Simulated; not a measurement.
**CrB2 (P6/mmm): the equilibrium volume**

At what volume is CrB2 (P6/mmm) free of pressure?

Program: an electronic-structure code. Level of theory: DFT r²SCAN, scalar-relativistic, plane waves, PAW (the target; the first runs use scalar-relativistic PBE). These are calculated values, not measurements.

2 further runs of the same task are left out: 2 that didn't finish.

### Step 1. The structure to begin with

Symmetry: P6/mmm, No. 191, hexagonal system. The conventional cell has a = 2.980 Å, b = 2.980 Å, c = 3.080 Å, α = 90.00°, β = 90.00°, γ = 120.00°. Cr (site symmetry 6/mmm) has 12 B at 2.31 Å as nearest neighbours. B (site symmetry -6m2) has 3 B at 1.72 Å and 6 Cr at 2.31 Å as nearest neighbours.

As a file:

```cif
data_structure
_symmetry_space_group_name_H-M 'P 1'
_symmetry_Int_Tables_number 1
_cell_length_a 2.9799
_cell_length_b 2.9799
_cell_length_c 3.0802
_cell_angle_alpha 90.000
_cell_angle_beta 90.000
_cell_angle_gamma 120.000
_cell_volume 23.69
loop_
_atom_site_label
_atom_site_type_symbol
_atom_site_fract_x
_atom_site_fract_y
_atom_site_fract_z
_atom_site_occupancy
Cr1 Cr 0.00000 0.00000 0.00000 1
B1 B 0.33333 0.66667 0.50000 1
B2 B 0.66667 0.33333 0.50000 1
```

Starting moments: Cr 2.00 μB.

### Step 2. Relaxing cell and atoms (PBE, 8×8×6 mesh)

Input file input.yaml:

```yaml
crystal:
  lattice:
    - [2.9798691592, 0.0, 0.0]
    - [-1.4899345796, 2.5806423918, 0.0]
    - [0.0, 0.0, 3.0801994105]
  atoms:
    - { symbol: Cr, position: [0.0, 0.0, 0.0], spin: 2.0 }
    - { symbol: B, position: [0.3333333333, 0.6666666667, 0.5] }
    - { symbol: B, position: [0.6666666667, 0.3333333333, 0.5] }
basis:
  ecutwfc: 420
  ecutrho_ratio: 4
kpoints:
  mp_grid: { grid: [8, 8, 6] }
hamiltonian:
  xc: pbe
scf:
  occupations: { method: gaussian, width: 0.05 }
output:
  forces: true
  stress: true
  eigenvalues: true
  populations: true
magnetization:
  spin_polarized: true
relax:
  f_tol: 0.03
  max_steps: 60
  cell: { stress_tol: 0.3 }
```

Started as:

```
$ dft run input.yaml --threads 4 --pin off --max-ram 7168MiB --backend cpu --events-out ev --progress --plain --runs-dir out
```

The log of the run:

```text
Warning: RAYON_NUM_THREADS=4 ignored (pool sized by the plan → 4); use --threads N
Engine: dft, aarch64-unknown-linux-gnu
Pseudopotentials: kind: paw
Pseudopotential: Cr, paw, valence charge 14, recommended cutoff 420 eV (normal), Cr.paw
Pseudopotential: B, paw, valence charge 3, recommended cutoff 420 eV (normal), B.paw
Functional definition: PBE
  parameter kappa = 0.804
  parameter beta = 0.06672455060314922
  exchange = pbe_x(kappa = kappa, mu = beta*pi^2/3)
  correlation = pbe_c(beta = beta)
Crystal: 3 atoms, lattice volume = 23.687 Å³
Basis set: ecut = 420 eV, 455 PW (Γ), exchange–correlation on 40×40×48 points (8 copies of the dense FFT grid, shifted against one another)
Bands: 15, of which v1, the nominal top of the filled ones, is band 10 counted from 1 (9 counted from 0)
Symmetry: 24 space group operations
Space group: P6/mmm (ITA 191), of the structure as read, at distance tolerance 2.9e-5 Å
Magnetic group: BNS 191.233 (UNI 1463), of the structure as read, at distance tolerance 2.9e-5 Å
k-points: 40 of 384
Non-local potential: Cr, projectors of the file, l = 0: 3, l = 1: 2, l = 2: 3, l = 3: 1
Non-local potential: B, projectors of the file, l = 0: 2, l = 1: 2, l = 2: 1
PAW form: soft (Blöchl's): semilocal exchange-correlation on the pseudo side does not see the compensation charge
PAW one-centre angular grid: Cr, 590 points (default); XC on 64 Gauss nodes
PAW one-centre angular grid: B, 110 points (default); XC on 64 Gauss nodes
Initial density: superposition of atomic densities (chi_scale 0.1, normalization cell)
Starting moments: Σ|m| = 2 μB on 1 of 3 sites
Initial wavefunctions: pseudopotential atomic-orbital guess
Functional: x = pbe(κ = 0.804, μ = 0.2195149727645171), c = pbe(β = 0.06672455060314922)
SCF iter   1: F=—  HF=-3695.049393 eV  |F-HF|=—  |Δ(HF+E_count)|=         —  Δρ=1.55e-1 (↑1.55e-1 ↓1.03e-1)  dr2=2.05e1  dr2_m=2.12e-1  M=1.386 μB ∫|m|=1.417 μB  β_m=0.30  ethr=3.10e-3  ⟨swp⟩=3.9  Hψ=5290  notcnv=0
Mixer restart at iter 1: flushing history
preconditioner: auto → none  [metal: Δε(μ)=0.016 eV  Ē_g=10.122 eV  σ=0.050 eV  W_gap=0.18  n_scr=8 (ndim 8)  ℏωp=26.4 eV  f_vac=0.000  D(μ)=1.51/eV (n_scr^D=20)  sad-step TF]
SCF iter   2: F=—  HF=-3691.937708 eV  |F-HF|=—  |Δ(HF+E_count)|=    3.11e0  Δρ=6.60e-2 (↑6.60e-2 ↓5.72e-2)  dr2=5.54e0  dr2_m=3.36e-2  M=1.473 μB ∫|m|=1.518 μB  β_m=0.42  ethr=3.10e-3  ⟨swp⟩=3.0  Hψ=3205  notcnv=0  defer=57
SCF iter   3: F=—  HF=-3690.221092 eV  |F-HF|=—  |Δ(HF+E_count)|=    1.72e0  Δρ=2.86e-2 (↑2.86e-2 ↓1.63e-2)  dr2=1.81e-1  dr2_m=1.95e-2  M=1.474 μB ∫|m|=1.603 μB  β_m=0.51  ethr=3.10e-3  ⟨swp⟩=2.9  Hψ=2787  notcnv=0  defer=55
SCF iter   4: F=—  HF=-3690.488204 eV  |F-HF|=—  |Δ(HF+E_count)|=         —  Δρ=1.15e-2 (↑7.05e-3 ↓1.15e-2)  dr2=2.68e-2  dr2_m=1.06e-2  M=1.357 μB ∫|m|=1.474 μB  β_m=0.51  ethr=9.04e-4  ⟨swp⟩=2.1  Hψ=2913  notcnv=0  defer=53
Mixer restart at iter 4: flushing history
SCF iter   5: F=—  HF=-3690.564575 eV  |F-HF|=—  |Δ(HF+E_count)|=   7.64e-2  Δρ=7.73e-3 (↑7.73e-3 ↓5.24e-3)  dr2=2.61e-3  dr2_m=8.66e-3  M=1.324 μB ∫|m|=1.426 μB  β_m=0.58  ethr=1.34e-4  ⟨swp⟩=2.2  Hψ=2282  notcnv=0  defer=53
SCF iter   6: F=—  HF=-3690.574489 eV  |F-HF|=—  |Δ(HF+E_count)|=   9.91e-3  Δρ=5.44e-3 (↑4.47e-3 ↓5.44e-3)  dr2=2.25e-2  dr2_m=6.67e-4  M=1.334 μB ∫|m|=1.451 μB  β_m=0.58  ethr=1.31e-5  ⟨swp⟩=2.1  Hψ=2723  notcnv=0  defer=49
SCF iter   7: F=—  HF=-3690.586642 eV  |F-HF|=—  |Δ(HF+E_count)|=   1.22e-2  Δρ=3.87e-3 (↑3.87e-3 ↓3.60e-3)  dr2=8.90e-5  dr2_m=2.99e-3  M=1.269 μB ∫|m|=1.367 μB  β_m=0.75  ethr=1.31e-5  ⟨swp⟩=2.2  Hψ=2499  notcnv=0  defer=47
SCF iter   8: F=—  HF=-3690.590436 eV  |F-HF|=—  |Δ(HF+E_count)|=   3.79e-3  Δρ=1.22e-2 (↑1.22e-2 ↓5.87e-3)  dr2=1.12e-2  dr2_m=1.76e-2  M=1.146 μB ∫|m|=1.229 μB  β_m=0.27  ethr=4.45e-7  ⟨swp⟩=2.6  Hψ=2714  notcnv=0  defer=48
SCF iter   9: F=-3690.581170 eV  HF=-3690.587744 eV  |F-HF|=6.57e-3  |Δ(HF+E_count)|=   2.69e-3  Δρ=7.80e-3 (↑7.80e-3 ↓1.76e-3)  dr2=1.12e-2  dr2_m=4.67e-3  M=1.117 μB ∫|m|=1.192 μB  β_m=0.62  ethr=4.45e-7  ⟨swp⟩=2.1  Hψ=2160  notcnv=0  defer=48
SCF iter  10: F=-3690.587477 eV  HF=-3690.587850 eV  |F-HF|=3.72e-4  |Δ(HF+E_count)|=   1.06e-4  Δρ=3.04e-3 (↑3.04e-3 ↓1.94e-3)  dr2=3.21e-4  dr2_m=1.34e-3  M=1.117 μB ∫|m|=1.194 μB  β_m=0.81  ethr=4.45e-7  ⟨swp⟩=2.8  Hψ=2525  notcnv=0  defer=47
SCF iter  11: F=-3690.587671 eV  HF=-3690.587955 eV  |F-HF|=2.84e-4  |Δ(HF+E_count)|=   1.05e-4  Δρ=2.89e-3 (↑2.89e-3 ↓2.81e-3)  dr2=1.64e-5  dr2_m=1.75e-3  M=1.099 μB ∫|m|=1.164 μB  β_m=0.89  ethr=4.45e-7  ⟨swp⟩=2.5  Hψ=2250  notcnv=0  defer=46
SCF iter  12: F=-3690.587708 eV  HF=-3690.587738 eV  |F-HF|=3.08e-5  |Δ(HF+E_count)|=   2.16e-4  Δρ=9.33e-4 (↑8.59e-4 ↓9.33e-4)  dr2=4.98e-6  dr2_m=1.74e-4  M=1.105 μB ∫|m|=1.173 μB  β_m=0.95  ethr=8.21e-8  ⟨swp⟩=2.4  Hψ=2071  notcnv=0  defer=46
SCF iter  13: F=-3690.587713 eV  HF=-3690.587715 eV  |F-HF|=1.74e-6  |Δ(HF+E_count)|=   2.38e-5  Δρ=2.11e-4 (↑1.74e-4 ↓2.11e-4)  dr2=9.62e-7  dr2_m=7.99e-6  M=1.107 μB ∫|m|=1.177 μB  β_m=0.93  ethr=2.49e-8  ⟨swp⟩=2.2  Hψ=1963  notcnv=0  defer=46
SCF iter  14: F=-3690.587714 eV  HF=-3690.587714 eV  |F-HF|=2.58e-7  |Δ(HF+E_count)|=   8.28e-7  Δρ=9.85e-5 (↑9.39e-5 ↓9.85e-5)  dr2=6.65e-8  dr2_m=1.99e-6  M=1.107 μB ∫|m|=1.177 μB  β_m=0.74  ethr=4.81e-9  ⟨swp⟩=2.0  Hψ=1623  notcnv=0  defer=46
SCF iter  15: F=-3690.587714 eV  HF=-3690.587714 eV  |F-HF|=3.36e-8  |Δ(HF+E_count)|=   1.74e-7  Δρ=3.90e-5 (↑3.90e-5 ↓3.73e-5)  dr2=1.15e-8  dr2_m=3.10e-7  M=1.107 μB ∫|m|=1.177 μB  β_m=0.87  ethr=3.32e-10  ⟨swp⟩=2.1  Hψ=1779  notcnv=0  defer=46
SCF iter  16: F=-3690.587714 eV  HF=-3690.587714 eV  |F-HF|=4.22e-10  |Δ(HF+E_count)|=   2.48e-8  Δρ=2.30e-6 (↑2.30e-6 ↓1.24e-6)  dr2=7.16e-10  dr2_m=4.85e-10  M=1.108 μB ∫|m|=1.178 μB  β_m=0.94  ethr=5.77e-11  ⟨swp⟩=2.0  Hψ=1980  notcnv=0  defer=46
SCF iter  17: F=-3690.587714 eV  HF=-3690.587714 eV  |F-HF|=9.19e-11  |Δ(HF+E_count)|=  7.66e-10  Δρ=5.45e-7 (↑5.45e-7 ↓3.02e-7)  dr2=8.76e-11  dr2_m=6.26e-12  M=1.108 μB ∫|m|=1.178 μB  ethr=3.58e-12  ⟨swp⟩=3.5  Hψ=4493  notcnv=0
at 1 of the mixer's solves, the last at iteration 8, it left a direction of its history that read negative out of its fit and stepped the other way along it
SCF 1 converged in 17 iterations: F = -3690.587714 eV  dr2 = 8.76e-11
relax step   1: F+E_penalty+E_count = -3690.58771366 eV  Δ(F+E_penalty+E_count) = +0.000e0 eV  max|allowed force component| = 1.480e-16 eV/Å  Δτ_max = 0.0000 Å  P = -7.841 GPa  Ω = 23.687 Å³  (17 SCF iters, dr2 threshold 1.00e-7 eV, accepted)
[... 17 lines left out ...]
relax step   2: F+E_penalty+E_count = -3690.60517594 eV  Δ(F+E_penalty+E_count) = -1.746e-2 eV  max|allowed force component| = 5.181e-16 eV/Å  Δτ_max = 0.0000 Å  P = -3.195 GPa  Ω = 23.231 Å³  energy of the carried Pulay correction = +6.729e-4 eV  (9 SCF iters, dr2 threshold 3.00e-7 eV, accepted)
[... 13 lines left out ...]
relax step   3: F+E_penalty+E_count = -3690.60831538 eV  Δ(F+E_penalty+E_count) = -3.139e-3 eV  max|allowed force component| = 2.714e-16 eV/Å  Δτ_max = 0.0000 Å  P = +0.168 GPa  Ω = 22.947 Å³  energy of the carried Pulay correction = +1.121e-3 eV  (8 SCF iters, dr2 threshold 3.00e-7 eV, accepted)
[... 11 lines left out ...]
relax step   4: F+E_penalty+E_count = -3690.60730887 eV  Δ(F+E_penalty+E_count) = +1.007e-3 eV  max|allowed force component| = 3.207e-16 eV/Å  Δτ_max = 0.0000 Å  P = +0.122 GPa  Ω = 22.947 Å³  stress off target by 1.86e-1 GPa  SCF on the basis re-selected at this cell (its energy is not comparable with the rows above)  (7 SCF iters)
basis re-selected at this cell: Δ(F+E_penalty+E_count) = +1.007e-3 eV, ΔP = -0.046 GPa vs the last step (what re-selecting the basis moved, of the pressure what is left beyond the Pulay correction that the steps carried, after the strain that the cell walked since its last selection, with what the two solves' SCF thresholds leave and, on support functions, any second-order correction that the steps lacked; it is no measure of the basis error at this ecutwfc). This SCF's stress stands 1.86e-1 GPa from its target on what of the cell is left free (relax.cell.stress_tol is 3.00e-1 GPa) and its largest allowed force component is 3.21e-16 eV/Å (relax.f_tol is 3.00e-2 eV/Å): within both
SCF converged after 7 iterations
Magnetization: 1.0893 μB (10.5446 up, 9.4554 down)
Absolute magnetization: 1.1403 μB (∫|ρ↑−ρ↓|, with the PAW one-centre terms)
Spin contamination: 0.0129 ħ² per cell (⟨S²⟩ above its minimum at these occupations)
Per-site moments (μB) at R_I (Å): [(1.015073177304057, 0.941393026829175), (-0.00674295148545674, 0.7046885982737927), (-0.0067429514854567395, 0.7046885982737927)]
Free energy (F): -3690.607309 eV
Harris-Foulkes:  -3690.607309 eV  (|F-HF|=3.22e-10)
Internal energy: -3690.605965 eV  (E = F + TS)
E sigma→0 (E₀):  -3690.606637 eV
Entropy (-TS):   -0.001344 eV (-0.448 meV/atom)
Fermi energy:    16.933929 eV
--- Per-component energies (eV) ---
  E_band       = -131.599071
  E_kinetic    = 446.874714
  E_local      = -1445.717131  (includes V_loc(G=0)·N_el)
  E_nonlocal   = 102.228067
  E_hartree    = 634.448796
  E_xc         = -206.268460
  E_vxc        = -257.587604  (∫ρ·V_xc dr)
  E_paw        = -1353.343918  (= ΣΔE_a)
  E_vpaw       = -246.295999  (= ΣTr[D̂ρ^β])
  E_aug_tail   = 0.000433  (compensation charges beyond the density's cutoff)
  E_ewald      = -1868.828466
  E_smearing   = -0.001344  (= −TS)
  E_closure    = -0.000000  (closes the sum)
  Σ components = -3690.607309   (vs F -3690.607309, Δ=0.00e0)
--- Forces (eV/Å), atoms counted from 1 ---
  atom   1  Cr     0.00000000     0.00000000     0.00000000
  atom   2  B      0.00000000     0.00000000    -0.00000000
  atom   3  B     -0.00000000    -0.00000000     0.00000000
  max |Σ_I F_I| component: 3.70e-17 eV/Å
--- Stress (GPa, compression-positive) ---
        0.090227       0.000000      -0.000000
        0.000000       0.090227      -0.000000
       -0.000000      -0.000000       0.185821
  P = ⅓ Tr σ = 0.1221 GPa (1.221 kbar)
--- Band table (eV; the first three rows and the last of 80) ---
  k-point 0 ↑: bands = ["-55.6528", "-27.0638", "-26.9214", "-26.9214", "1.9899", "12.9216", "12.9216", "13.1350", "14.1985", "16.5500", "16.5500", "19.1005", "19.1005", "22.1076", "22.1076"]
  k-point 1 ↑: bands = ["-55.6507", "-27.0922", "-26.9190", "-26.9190", "2.3818", "11.4476", "13.2353", "13.2353", "15.1107", "15.9927", "15.9927", "18.5524", "18.5524", "23.1633", "23.1633"]
  k-point 2 ↑: bands = ["-55.6464", "-27.1487", "-26.9141", "-26.9141", "3.4161", "9.0864", "14.1341", "14.1341", "15.1727", "15.1727", "15.9931", "17.2049", "17.2049", "23.5603", "25.2315"]
  k-point 39 ↓: bands = ["-54.4626", "-26.0117", "-25.9626", "-25.8344", "7.1357", "8.1131", "10.2843", "12.4762", "12.6115", "18.5180", "19.0637", "19.6300", "19.8397", "20.4326", "23.1138"]
--- Relaxed structure (3 steps of the walk, 3 accepted, 1 SCFs on fresh bases) ---
  F+E_penalty+E_count = -3690.60730887 eV   max|allowed force component| = 3.207e-16 eV/Å   (the final SCF, on the basis selected at the relaxed cell)
  cell:  # Å, volume = 22.9474 Å³
    - [2.9589247411507946, 0.0, 0.0]
    - [-1.4794623705753973, 2.5625039937228826, 0.0]
    - [0.0, 0.0, 3.0264598579381263]
  atoms:
    - { symbol: Cr, position: [-5.689462463817854e-35, 8.292207270643832e-36, 0.0] }
    - { symbol: B, position: [0.3333333333333333, 0.6666666666666666, 0.5] }
    - { symbol: B, position: [0.6666666666666666, 0.3333333333333333, 0.5] }
--- Löwdin populations: 3 sites ---
  site symbol       q [e]    m [muB]
     0     Cr     13.3032     1.1192
     1      B      3.3274    -0.0145
     2      B      3.3274    -0.0145
  spilling = 0.002101 (of n_electrons = 20.000000)
```

Wall time 3.9 s (4 threads of Arm Neoverse V1, shared host); peak memory 0.31 GiB.

Relaxation path:

```csv
step,energy from step 1 (meV/atom),largest force component (eV/Å),pressure (GPa),volume (Å³/atom)
1,0.0,0.000,-7.84,7.896
2,-5.8,0.000,-3.20,7.744
3,-6.9,0.000,0.17,7.649
4,-6.5,0.000,0.12,7.649
```

Step 1 is the start. Step 4 repeats the geometry before it on a plane-wave basis chosen anew for the final cell, which shifts the energy by +0.3 meV/atom. The run keeps the 24 symmetry operations that it found, so it can't reach a distortion that breaks them.

This gives: volume 7.649 Å³/atom, pressure 0.12 GPa, a metal on this mesh, moments in the atoms' spheres Cr 1.02 μB.

(Part 1 of 4 ends here.)
